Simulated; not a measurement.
**Bi2Se3: element swaps in one structure**

The structure type of Bi2Se3 is kept and its elements are changed: Se → Br. Wanted are volume, gap and formation energy of each.

Method: DFT PBEsol, scalar-relativistic, plane waves, PAW.

1 further run of the same task is left out (set aside as unsound or not needed).

### 1 The system as given

It takes space group R-3m (No. 166, trigonal). Conventional cell: a = 4.130 Å, b = 4.130 Å, c = 28.609 Å, α = 90.00°, β = 90.00°, γ = 120.00°. Bi (site symmetry 3m) has 6 Se at 2.85 to 3.06 Å as nearest neighbours. Around Se (site symmetry -3m) lie 6 Bi at 3.06 Å. Around Se (site symmetry 3m) lie 3 Bi at 2.85 Å.

Coordinates:

```
CELL_PARAMETERS angstrom
2.06513 1.19230 9.53628
-2.06513 1.19230 9.53628
0.00000 -2.38461 9.53628
ATOMIC_POSITIONS crystal
Bi 0.40025 0.40025 0.40025
Bi 0.59975 0.59975 0.59975
Se 0.00000 0.00000 0.00000
Se 0.21162 0.21162 0.21162
Se 0.78838 0.78838 0.78838
```

It goes back to an entry of the Materials Project.

This cell was relaxed beforehand with the same method: volume 28.18 Å³/atom, gap on the mesh 0.12 eV.

### 2 Swap Se → Br

Bi2Br3 starts from the relaxed positions of Bi2Se3, with all lengths scaled by 1.000, a guess from tabulated radii.

### 3 Probe: one point at the start (Bi2Br3)

The input, input.yaml:

```yaml
crystal:
  lattice:
    - [2.0651326477, 1.19230489, 9.5362756129]
    - [-2.0651326477, 1.19230489, 9.5362756129]
    - [0.0, -2.3846097801, 9.5362756129]
  atoms:
    - { symbol: Bi, position: [0.4002545612, 0.4002545612, 0.4002545612] }
    - { symbol: Bi, position: [0.5997454388, 0.5997454388, 0.5997454388] }
    - { symbol: Br, position: [0.0, 0.0, 0.0] }
    - { symbol: Br, position: [0.2116245805, 0.2116245805, 0.2116245805] }
    - { symbol: Br, position: [0.7883754195, 0.7883754195, 0.7883754195] }
basis:
  ecutwfc: 420
kpoints:
  mp_grid: { grid: [6, 6, 6] }
hamiltonian:
  xc: pbesol
scf:
  occupations: { method: gaussian, width: 0.1 }
output:
  forces: true
  stress: true
  eigenvalues: true
```

Started as:

```console
$ dft run input.yaml --threads 1 --pin off --max-ram 2560MiB --backend cpu --events-out ev --progress --plain --runs-dir out
```

Log (excerpt; [...] marks lines left out):

```text
[...]
SCF converged after 8 iterations
Free energy (F): -32693.186013 eV
[...]
E sigma→0 (E₀):  -32693.179811 eV
Entropy (-TS):   -0.012406 eV (-2.481 meV/atom)
Fermi energy:    9.406306 eV
[...]
--- Forces (eV/Å), atoms counted from 1 ---
  atom   1  Bi     0.00000000     0.00000000    -0.61966785
  atom   2  Bi     0.00000000    -0.00000000     0.61966785
  atom   3  Br     0.00000000    -0.00000000     0.00000000
  atom   4  Br    -0.00000000     0.00000000    -1.08258641
  atom   5  Br    -0.00000000    -0.00000000     1.08258641
[...]
--- Stress (GPa, compression-positive) ---
        8.824572       0.000000      -0.000000
        0.000000       8.824572       0.000000
       -0.000000       0.000000       8.026390
  P = ⅓ Tr σ = 8.5585 GPa (85.585 kbar)
--- Band table (eV; the first three rows and the last of 32) ---
[...]
```

It took 6.8 s on 1 thread of Intel Xeon Platinum 8488C (Sapphire Rapids), shared host; peak memory 0.46 GiB.

Read-out: pressure 8.6 GPa, largest force 1.08 eV/Å, gap on this mesh none (metal). With stress or forces this large, a rough relaxation on a coarse mesh goes ahead of the careful one.

(Continued in part 2 of 3.)
